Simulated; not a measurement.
# PdAu3: single points about a listed cell

How do energy, forces, pressure and gap of PdAu3 change under moves of single atoms, further strains and shifts, swapped elements, distortions that keep the symmetry, other functionals? Each case is one self-consistent run.

Method: DFT PBE, scalar-relativistic, plane waves, PAW.

### Step 1. The starting structure

Symmetry: Pm-3m, No. 221, cubic system. The conventional cell has a = 4.071 Å, b = 4.071 Å, c = 4.071 Å, α = 90.00°, β = 90.00°, γ = 90.00°. Pd (site symmetry m-3m) has 12 Au at 2.88 Å as nearest neighbours. Around Au (site symmetry 4/mmm) lie 8 Au at 2.88 Å and 4 Pd at 2.88 Å.

Structure file:

```xyz
4
Lattice="4.0711 0.0000 0.0000 0.0000 4.0711 0.0000 0.0000 0.0000 4.0711" Properties=species:S:1:pos:R:3 pbc="T T T"
Pd    0.0000    0.0000    0.0000
Au    4.0711    2.0355    2.0355
Au    2.0355    0.0000    2.0355
Au    2.0355    2.0355    0.0000
```

The structure comes from the Materials Project (structure only).

### Step 2. A change within a subgroup

Against the listed cell: strain xx, yy, zz, yz, xz, xy = -3.0, +6.0, +6.0, +0.0, +0.0, +0.0 %; atoms moved by 0.03 Å root mean square, at most 0.05 Å.

Contents of input.yaml:

```yaml
crystal:
  lattice:
    - [3.9491536664, 0.0, 0.0]
    - [0.0, 4.3155510995, 0.0]
    - [0.0, 0.0, 4.3155510995]
  atoms:
    - { symbol: Pd, position: [-0.0127604479, 0.0, 0.0] }
    - { symbol: Au, position: [0.0045193828, 0.5, 0.5] }
    - { symbol: Au, position: [0.5041205325, 0.0, 0.5] }
    - { symbol: Au, position: [0.5041205325, 0.5, 0.0] }
basis:
  ecutwfc: 420
kpoints:
  mp_grid: { grid: [10, 8, 8] }
hamiltonian:
  xc: pbe
scf:
  occupations: { method: gaussian, width: 0.1 }
output:
  forces: true
  stress: true
  eigenvalues: true
```

Command:

```sh
$ dft run input.yaml --threads 1 --pin off --max-ram 1331MiB --backend cpu --events-out ev --progress --plain --runs-dir out
```

Log (excerpt; [...] marks lines left out):

```text
Warning: RAYON_NUM_THREADS=1 ignored (pool sized by the plan → 1); use --threads N
[...]
Pseudopotentials: kind: paw
Pseudopotential: Pd, paw, valence charge 18, recommended cutoff 420 eV (normal), Pd.paw
Pseudopotential: Au, paw, valence charge 19, recommended cutoff 420 eV (normal), Au.paw
Functional definition: PBE
[...]
Crystal: 4 atoms, lattice volume = 73.549 Å³
Basis set: ecut = 420 eV, 1453 PW (Γ), exchange–correlation on 54×60×60 points (8 copies of the dense FFT grid, shifted against one another)
Bands: 45, of which v1, the nominal top of the filled ones, is band 38 counted from 1 (37 counted from 0)
Symmetry: 8 space group operations
Space group: P4mm (ITA 99), of the structure as read, at distance tolerance 4.2e-5 Å
k-points: 90 of 640 (time reversal used)
[...]
SCF iter   1: F=—  HF=-46420.993227 eV  |F-HF|=—  |Δ(HF+E_count)|=         —  Δρ=4.36e-3  dr2=2.17e-2  ethr=1.77e-3  ⟨swp⟩=6.0  Hψ=14127  notcnv=0  defer=37
[...]
SCF iter   7: F=-46420.992439 eV  HF=-46420.992439 eV  |F-HF|=2.54e-9  |Δ(HF+E_count)|=   1.56e-8  Δρ=5.32e-6  dr2=1.97e-8  ethr=1.33e-10  ⟨swp⟩=8.7  Hψ=16395  notcnv=0
[...]
SCF converged after 7 iterations
Free energy (F): -46420.992439 eV
[...]
E sigma→0 (E₀):  -46420.988736 eV
Entropy (-TS):   -0.007406 eV (-1.851 meV/atom)
Fermi energy:    17.320062 eV
[...]
--- Forces (eV/Å), atoms counted from 1 ---
  atom   1  Pd     0.29976427     0.00000000    -0.00000000
  atom   2  Au     0.02557660     0.00000000    -0.00000000
  atom   3  Au    -0.16266825     0.00000000     0.00000000
  atom   4  Au    -0.16266825    -0.00000000    -0.00000000
[...]
--- Stress (GPa, compression-positive) ---
       -6.611584       0.000000      -0.000000
        0.000000      -7.973802      -0.000000
       -0.000000      -0.000000      -7.973802
  P = ⅓ Tr σ = -7.5197 GPa (-75.197 kbar)
--- Band table (eV; the first three rows and the last of 90) ---
[...]
```

Wall time 16 s (1 thread of an x86-64 CPU, shared host); peak memory 0.53 GiB.

Sizes of the forces (eV/Å): Pd1 0.30, Au2 0.03, Au3 0.16, Au4 0.16.

### Step 3. A distortion of lower symmetry

The change: strain xx, yy, zz, yz, xz, xy = +5.5, +2.0, +2.9, +0.0, +1.1, +0.0 %; atoms moved by 0.03 Å root mean square, at most 0.04 Å.

Contents of input.yaml:

```yaml
crystal:
  lattice:
    - [4.2931194345, 0.0, 0.0452704384]
    - [0.0, 4.1510793629, 0.0]
    - [0.0452704384, 0.0, 4.1908538398]
  atoms:
    - { symbol: Pd, position: [0.0, 0.0067089118, 0.0] }
    - { symbol: Au, position: [0.0, 0.4912378161, 0.5] }
    - { symbol: Au, position: [0.5, 0.0078573792, 0.5] }
    - { symbol: Au, position: [0.5, 0.494195893, 0.0] }
basis:
  ecutwfc: 420
kpoints:
  mp_grid: { grid: [8, 10, 10] }
hamiltonian:
  xc: pbe
scf:
  occupations: { method: gaussian, width: 0.1 }
output:
  forces: true
  stress: true
  eigenvalues: true
```

Command:

```sh
$ dft run input.yaml --threads 1 --pin off --max-ram 1331MiB --backend cpu --events-out ev --progress --plain --runs-dir out
```

Log (excerpt; [...] marks lines left out):

```text
Warning: RAYON_NUM_THREADS=1 ignored (pool sized by the plan → 1); use --threads N
[...]
[... 4 set-up lines as earlier in the session ...]
[...]
Crystal: 4 atoms, lattice volume = 74.677 Å³
Basis set: ecut = 420 eV, 1431 PW (Γ), exchange–correlation on 60×60×60 points (8 copies of the dense FFT grid, shifted against one another)
Bands: 45, of which v1, the nominal top of the filled ones, is band 38 counted from 1 (37 counted from 0)
Symmetry: 2 space group operations
Space group: P2 (ITA 3), of the structure as read, at distance tolerance 4.2e-5 Å
k-points: 252 of 800 (time reversal used)
[...]
SCF iter   1: F=—  HF=-46420.941227 eV  |F-HF|=—  |Δ(HF+E_count)|=         —  Δρ=4.15e-3  dr2=2.33e-2  ethr=1.77e-3  ⟨swp⟩=6.0  Hψ=39091  notcnv=0  defer=105
[...]
SCF iter   7: F=-46420.940870 eV  HF=-46420.940870 eV  |F-HF|=7.42e-10  |Δ(HF+E_count)|=   7.61e-9  Δρ=3.93e-6  dr2=1.01e-8  ethr=1.33e-10  ⟨swp⟩=8.7  Hψ=44495  notcnv=0
[...]
SCF converged after 7 iterations
Free energy (F): -46420.940870 eV
[...]
E sigma→0 (E₀):  -46420.938212 eV
Entropy (-TS):   -0.005315 eV (-1.329 meV/atom)
Fermi energy:    16.990608 eV
[...]
--- Forces (eV/Å), atoms counted from 1 ---
  atom   1  Pd     0.00000000    -0.25602970     0.00000000
  atom   2  Au     0.00000000     0.30181125     0.00000000
  atom   3  Au     0.00000000    -0.31220133     0.00000000
  atom   4  Au     0.00000000     0.26641404     0.00000000
[...]
--- Stress (GPa, compression-positive) ---
       -9.457920       0.000000      -0.285828
        0.000000      -8.821909       0.000000
       -0.285828       0.000000      -8.748977
  P = ⅓ Tr σ = -9.0096 GPa (-90.096 kbar)
--- Band table (eV; the first three rows and the last of 252) ---
[...]
```

Run time: 38 s. Hardware: 1 thread of an x86-64 CPU, shared host; peak memory 0.82 GiB.

### Step 4. A distortion that keeps the symmetry

Against the listed cell: strain xx, yy, zz, yz, xz, xy = +0.6, +0.6, +0.6, +0.0, +0.0, +0.0 %.

Contents of input.yaml:

```yaml
crystal:
  lattice:
    - [4.0968525428, 0.0, 0.0]
    - [0.0, 4.0968525428, 0.0]
    - [0.0, 0.0, 4.0968525428]
  atoms:
    - { symbol: Pd, position: [0.0, 0.0, 0.0] }
    - { symbol: Au, position: [0.0, 0.5, 0.5] }
    - { symbol: Au, position: [0.5, 0.0, 0.5] }
    - { symbol: Au, position: [0.5, 0.5, 0.0] }
basis:
  ecutwfc: 420
kpoints:
  mp_grid: { grid: [10, 10, 10] }
hamiltonian:
  xc: pbe
scf:
  occupations: { method: gaussian, width: 0.1 }
output:
  forces: true
  stress: true
  eigenvalues: true
  populations: true
```

Command:

```sh
$ dft run input.yaml --threads 1 --pin off --max-ram 1331MiB --backend cpu --events-out ev --progress --plain --runs-dir out
```

Log (excerpt; [...] marks lines left out):

```text
Warning: RAYON_NUM_THREADS=1 ignored (pool sized by the plan → 1); use --threads N
[...]
[... 4 set-up lines as earlier in the session ...]
[...]
Crystal: 4 atoms, lattice volume = 68.762 Å³
Basis set: ecut = 420 eV, 1357 PW (Γ), exchange–correlation on 60×60×60 points (8 copies of the dense FFT grid, shifted against one another)
Bands: 45, of which v1, the nominal top of the filled ones, is band 38 counted from 1 (37 counted from 0)
Symmetry: 48 space group operations
Space group: Pm-3m (ITA 221), of the structure as read, at distance tolerance 4.1e-5 Å
k-points: 56 of 1000
[...]
SCF iter   1: F=—  HF=-46421.137295 eV  |F-HF|=—  |Δ(HF+E_count)|=         —  Δρ=3.56e-3  dr2=1.24e-2  ethr=1.77e-3  ⟨swp⟩=6.0  Hψ=8843  notcnv=0  defer=26
[...]
SCF converged after 7 iterations
Free energy (F): -46421.138574 eV
[...]
E sigma→0 (E₀):  -46421.134998 eV
Entropy (-TS):   -0.007153 eV (-1.788 meV/atom)
Fermi energy:    19.072148 eV
[...]
--- Forces (eV/Å), atoms counted from 1 ---
  atom   1  Pd    -0.00000000     0.00000000    -0.00000000
  atom   2  Au     0.00000000     0.00000000     0.00000000
  atom   3  Au     0.00000000    -0.00000000     0.00000000
  atom   4  Au     0.00000000    -0.00000000     0.00000000
[...]
--- Stress (GPa, compression-positive) ---
        0.442566      -0.000000       0.000000
       -0.000000       0.442566       0.000000
        0.000000       0.000000       0.442566
  P = ⅓ Tr σ = 0.4426 GPa (4.426 kbar)
--- Band table (eV; the first three rows and the last of 56) ---
[...]
--- Löwdin populations: 4 sites ---
  site symbol       q [e]
     0     Pd     17.4787
     1     Au     18.9271
     2     Au     18.9271
     3     Au     18.9271
  spilling = 0.009866 (of n_electrons = 75.000000)
```

Run time: 6.3 s. Hardware: 1 thread of an x86-64 CPU, shared host; peak memory 0.47 GiB.

Per atom:

```tsv
atom	Löwdin electrons
Pd1	17.48
Au2	18.93
Au3	18.93
Au4	18.93
```

The Löwdin counts miss 0.74 of the 75 electrons, which the atomic orbitals do not span, so they are no charges.

### Step 5. Another functional, on a distorted cell: r2SCAN

The change: strain xx, yy, zz, yz, xz, xy = +2.4, +2.4, +2.4, +0.0, +0.0, +0.0 %.

Contents of input.yaml:

```yaml
crystal:
  lattice:
    - [4.1693178129, 0.0, 0.0]
    - [0.0, 4.1693178129, 0.0]
    - [0.0, 0.0, 4.1693178129]
  atoms:
    - { symbol: Pd, position: [0.0, 0.0, 0.0] }
    - { symbol: Au, position: [0.0, 0.5, 0.5] }
    - { symbol: Au, position: [0.5, 0.0, 0.5] }
    - { symbol: Au, position: [0.5, 0.5, 0.0] }
basis:
  ecutwfc: 500
kpoints:
  mp_grid: { grid: [10, 10, 10] }
hamiltonian:
  xc: r2scan
scf:
  occupations: { method: gaussian, width: 0.1 }
output:
  forces: true
  stress: true
  eigenvalues: true
```

Command:

```sh
$ dft run input.yaml --threads 1 --pin off --max-ram 1331MiB --backend cpu --events-out ev --progress --plain --runs-dir out
```

Log (excerpt; [...] marks lines left out):

```text
Warning: RAYON_NUM_THREADS=1 ignored (pool sized by the plan → 1); use --threads N
[...]
[... 1 set-up line as earlier in the session ...]
Pseudopotential: Pd, paw, valence charge 18, recommended cutoff 500 eV (meta_gga), Pd.paw
Pseudopotential: Au, paw, valence charge 19, recommended cutoff 500 eV (meta_gga), Au.paw
Functional definition: r2SCAN
[...]
Crystal: 4 atoms, lattice volume = 72.476 Å³
Basis set: ecut = 500 eV, 1839 PW (Γ), exchange–correlation on 128×128×128 points (64 copies of the dense FFT grid, shifted against one another)
Bands: 45, of which v1, the nominal top of the filled ones, is band 38 counted from 1 (37 counted from 0)
[... 1 set-up line as earlier in the session ...]
Space group: Pm-3m (ITA 221), of the structure as read, at distance tolerance 4.2e-5 Å
k-points: 56 of 1000
[...]
SCF iter   1: F=—  HF=-46476.486354 eV  |F-HF|=—  |Δ(HF+E_count)|=         —  Δρ=1.76e-2  dr2=2.34e-1  dr2_τ=1.38e-2  ethr=1.77e-3  ⟨swp⟩=6.4  Hψ=9239  notcnv=0  defer=18
[...]
SCF iter   8: F=-46476.454586 eV  HF=-46476.454586 eV  |F-HF|=2.49e-9  |Δ(HF+E_count)|=   3.03e-7  Δρ=8.34e-6  dr2=6.91e-8  dr2_τ=5.05e-9  ethr=1.33e-10  ⟨swp⟩=9.2  Hψ=10605  notcnv=0
[...]
SCF converged after 8 iterations
Free energy (F): -46476.454586 eV
[...]
E sigma→0 (E₀):  -46476.451918 eV
Entropy (-TS):   -0.005337 eV (-1.334 meV/atom)
Fermi energy:    17.567821 eV
[...]
--- Forces (eV/Å), atoms counted from 1 ---
  atom   1  Pd    -0.00000000     0.00000000    -0.00000000
  atom   2  Au     0.00000000     0.00000000     0.00000000
  atom   3  Au     0.00000000    -0.00000000     0.00000000
  atom   4  Au     0.00000000    -0.00000000     0.00000000
[...]
--- Stress (GPa, compression-positive) ---
       -9.652777       0.000000       0.000000
        0.000000      -9.652777       0.000000
        0.000000       0.000000      -9.652777
  P = ⅓ Tr σ = -9.6528 GPa (-96.528 kbar)
--- Band table (eV; the first three rows and the last of 56) ---
[...]
```

It took 12 s on 1 thread of an x86-64 CPU, shared host; peak memory 0.66 GiB.

### Step 6. A single atom displaced

Against the listed cell: atom 4 (Au) moved by 0.22 Å.

Contents of input.yaml:

```yaml
crystal:
  lattice:
    - [4.07108259, 0.0, 0.0]
    - [0.0, 4.07108259, 0.0]
    - [0.0, 0.0, 4.07108259]
  atoms:
    - { symbol: Pd, position: [0.0, 0.0, 0.0] }
    - { symbol: Au, position: [0.0, 0.5, 0.5] }
    - { symbol: Au, position: [0.5, 0.0, 0.5] }
    - { symbol: Au, position: [0.4502294548, 0.476033402, -0.0017219007] }
basis:
  ecutwfc: 420
kpoints:
  mp_grid: { grid: [10, 10, 10] }
hamiltonian:
  xc: pbe
scf:
  occupations: { method: gaussian, width: 0.1 }
output:
  forces: true
  stress: true
  eigenvalues: true
```

Command:

```sh
$ dft run input.yaml --threads 1 --pin off --max-ram 1331MiB --backend cpu --events-out ev --progress --plain --runs-dir out
```

Log (excerpt; [...] marks lines left out):

```text
Warning: RAYON_NUM_THREADS=1 ignored (pool sized by the plan → 1); use --threads N
[...]
[... 4 set-up lines as earlier in the session ...]
[...]
Crystal: 4 atoms, lattice volume = 67.473 Å³
Basis set: ecut = 420 eV, 1357 PW (Γ), exchange–correlation on 60×60×60 points (8 copies of the dense FFT grid, shifted against one another)
Bands: 45, of which v1, the nominal top of the filled ones, is band 38 counted from 1 (37 counted from 0)
Symmetry: 1 space group operations
Space group: P1 (ITA 1), of the structure as read, at distance tolerance 4.1e-5 Å
k-points: 504 of 1000 (time reversal used)
[...]
SCF iter   1: F=—  HF=-46420.931918 eV  |F-HF|=—  |Δ(HF+E_count)|=         —  Δρ=3.53e-3  dr2=1.05e-2  ethr=1.77e-3  ⟨swp⟩=6.0  Hψ=78544  notcnv=0  defer=261
[...]
SCF iter   6: F=-46420.933841 eV  HF=-46420.933842 eV  |F-HF|=4.25e-8  |Δ(HF+E_count)|=   1.09e-7  Δρ=9.44e-6  dr2=8.35e-8  ethr=1.33e-10  ⟨swp⟩=8.7  Hψ=96797  notcnv=0
[...]
SCF converged after 6 iterations
Free energy (F): -46420.933841 eV
[...]
E sigma→0 (E₀):  -46420.930268 eV
Entropy (-TS):   -0.007146 eV (-1.787 meV/atom)
Fermi energy:    19.573226 eV
[...]
--- Forces (eV/Å), atoms counted from 1 ---
  atom   1  Pd    -0.85831853    -0.48728322     0.00724208
  atom   2  Au    -0.93184091     0.12360505    -0.03983923
  atom   3  Au     0.22934332    -0.41996560    -0.03191010
  atom   4  Au     1.56081816     0.78364466     0.06450735
[...]
--- Stress (GPa, compression-positive) ---
        5.545705       0.835336       0.065705
        0.835336       5.441222       0.025700
        0.065705       0.025700       5.620103
  P = ⅓ Tr σ = 5.5357 GPa (55.357 kbar)
--- Band table (eV; the first three rows and the last of 504) ---
[...]
```

It took 68 s on 1 thread of an x86-64 CPU, shared host; peak memory 1.2 GiB.

### Step 7. One element swapped, cell strained: Pd → Ag, first probe

The change: Ag takes all sites of Pd, and lengths are scaled by 1.007 as a first guess of the size; strain xx, yy, zz, yz, xz, xy = +1.7, +1.7, +1.7, +0.0, +0.0, +0.0 %.

Contents of input.yaml:

```yaml
crystal:
  lattice:
    - [4.1659825171, 0.0, 0.0]
    - [0.0, 4.1659825171, 0.0]
    - [0.0, 0.0, 4.1659825171]
  atoms:
    - { symbol: Ag, position: [0.0, 0.0, 0.0] }
    - { symbol: Au, position: [0.0, 0.5, 0.5] }
    - { symbol: Au, position: [0.5, 0.0, 0.5] }
    - { symbol: Au, position: [0.5, 0.5, 0.0] }
basis:
  ecutwfc: 420
kpoints:
  mp_grid: { grid: [4, 4, 4] }
hamiltonian:
  xc: pbe
scf:
  occupations: { method: gaussian, width: 0.1 }
output:
  forces: true
  stress: true
  eigenvalues: true
```

Command:

```sh
$ dft run input.yaml --threads 1 --pin off --max-ram 1331MiB --backend cpu --events-out ev --progress --plain --runs-dir out
```

Log (excerpt; [...] marks lines left out):

```text
Warning: RAYON_NUM_THREADS=1 ignored (pool sized by the plan → 1); use --threads N
[...]
[... 1 set-up line as earlier in the session ...]
Pseudopotential: Ag, paw, valence charge 19, recommended cutoff 420 eV (normal), Ag.paw
[... 2 set-up lines as earlier in the session ...]
[...]
Crystal: 4 atoms, lattice volume = 72.302 Å³
Basis set: ecut = 420 eV, 1365 PW (Γ), exchange–correlation on 60×60×60 points (8 copies of the dense FFT grid, shifted against one another)
Bands: 46, of which v1, the nominal top of the filled ones, is band 38 counted from 1 (37 counted from 0)
[... 2 set-up lines as earlier in the session ...]
k-points: 10 of 64
[...]
SCF iter   1: F=—  HF=-47038.620872 eV  |F-HF|=—  |Δ(HF+E_count)|=         —  Δρ=2.18e-3  dr2=4.39e-3  ethr=1.77e-3  ⟨swp⟩=6.1  Hψ=1525  notcnv=0  defer=7
[...]
SCF iter   6: F=-47038.622515 eV  HF=-47038.622515 eV  |F-HF|=3.94e-8  |Δ(HF+E_count)|=   4.57e-7  Δρ=1.17e-5  dr2=5.17e-8  ethr=1.32e-10  ⟨swp⟩=4.5  Hψ=1936  notcnv=0
[...]
SCF converged after 6 iterations
Free energy (F): -47038.622515 eV
[...]
E sigma→0 (E₀):  -47038.617883 eV
Entropy (-TS):   -0.009265 eV (-2.316 meV/atom)
Fermi energy:    18.261089 eV
[...]
--- Forces (eV/Å), atoms counted from 1 ---
  atom   1  Ag    -0.00000000    -0.00000000     0.00000000
  atom   2  Au     0.00000000    -0.00000000     0.00000000
  atom   3  Au     0.00000000    -0.00000000     0.00000000
  atom   4  Au     0.00000000    -0.00000000    -0.00000000
[...]
--- Stress (GPa, compression-positive) ---
       -1.745975       0.000000      -0.000000
       -0.000000      -1.745975      -0.000000
        0.000000      -0.000000      -1.745975
  P = ⅓ Tr σ = -1.7460 GPa (-17.460 kbar)
--- Band table (eV; the first three rows and the last of 10) ---
[...]
```

It took 1.3 s on 1 thread of an x86-64 CPU, shared host; peak memory 0.4 GiB.

### Step 8. One element swapped, cell strained: Pd → Ag

input.yaml, as its differences from that of step 7:

```diff
@@ -13,3 +13,3 @@
 kpoints:
-  mp_grid: { grid: [4, 4, 4] }
+  mp_grid: { grid: [10, 10, 10] }
 hamiltonian:
```

Command:

```sh
$ dft run input.yaml --threads 1 --pin off --max-ram 1331MiB --backend cpu --events-out ev --progress --plain --runs-dir out
```

Log (excerpt; [...] marks lines left out):

```text
Warning: RAYON_NUM_THREADS=1 ignored (pool sized by the plan → 1); use --threads N
[...]
[... 4 set-up lines as earlier in the session ...]
[...]
Crystal: 4 atoms, lattice volume = 72.302 Å³
Basis set: ecut = 420 eV, 1365 PW (Γ), exchange–correlation on 60×60×60 points (8 copies of the dense FFT grid, shifted against one another)
Bands: 46, of which v1, the nominal top of the filled ones, is band 38 counted from 1 (37 counted from 0)
[... 2 set-up lines as earlier in the session ...]
k-points: 56 of 1000
[...]
SCF iter   1: F=—  HF=-47038.712001 eV  |F-HF|=—  |Δ(HF+E_count)|=         —  Δρ=1.43e-3  dr2=9.04e-4  ethr=1.77e-3  ⟨swp⟩=5.8  Hψ=8380  notcnv=0  defer=49
[...]
SCF iter   6: F=-47038.714765 eV  HF=-47038.714765 eV  |F-HF|=1.31e-8  |Δ(HF+E_count)|=   1.99e-8  Δρ=8.60e-6  dr2=3.21e-8  ethr=1.32e-10  ⟨swp⟩=8.6  Hψ=10754  notcnv=0
[...]
SCF converged after 6 iterations
Free energy (F): -47038.714765 eV
[...]
E sigma→0 (E₀):  -47038.711560 eV
Entropy (-TS):   -0.006411 eV (-1.603 meV/atom)
Fermi energy:    18.249037 eV
[...]
--- Forces (eV/Å), atoms counted from 1 ---
  atom   1  Ag     0.00000000     0.00000000    -0.00000000
  atom   2  Au     0.00000000     0.00000000     0.00000000
  atom   3  Au     0.00000000    -0.00000000     0.00000000
  atom   4  Au     0.00000000     0.00000000     0.00000000
[...]
--- Stress (GPa, compression-positive) ---
       -1.260692       0.000000       0.000000
        0.000000      -1.260692       0.000000
        0.000000       0.000000      -1.260692
  P = ⅓ Tr σ = -1.2607 GPa (-12.607 kbar)
--- Band table (eV; the first three rows and the last of 56) ---
[...]
```

It took 5.1 s on 1 thread of an x86-64 CPU, shared host; peak memory 0.48 GiB.

### Step 9. Results

```
step                                             case  energy (meV/atom)  pressure (GPa)  largest force (eV/Å)  gap on the mesh (eV)
   2                       a change within a subgroup               +0.0            -7.5                  0.30                  0.00
   3                   a distortion of lower symmetry             +12.6*            -9.0                  0.31                  0.00
   4             a distortion that keeps the symmetry             -36.6*             0.4                  0.00                  0.00
   5  another functional, on a distorted cell: r2SCAN                n/a            -9.7                  0.00                  0.00
   6                          a single atom displaced             +14.6*             5.5                  1.75                  0.00
   8      one element swapped, cell strained: Pd → Ag                n/a            -1.3                  0.00                  0.00
```

Energies are counted from step 2, with the smearing taken to zero; a star marks another k mesh, which can shift energies by itself, so starred rows don't rank against the others. Other atoms or functionals have another zero of energy (n/a). A gap of 0.00 means none on the mesh at this level.

**Reading.** Among the distorted cells of the listed formula and level the largest force, 1.75 eV/Å, acts on Au4 in step 6. The pressure is 5.5 GPa in the smallest cell and -9.0 GPa in the largest; between them shape and moved atoms count too. The distorted cells of the listed formula and level show no gap on the mesh. The runs treat Au without spin-orbit coupling.
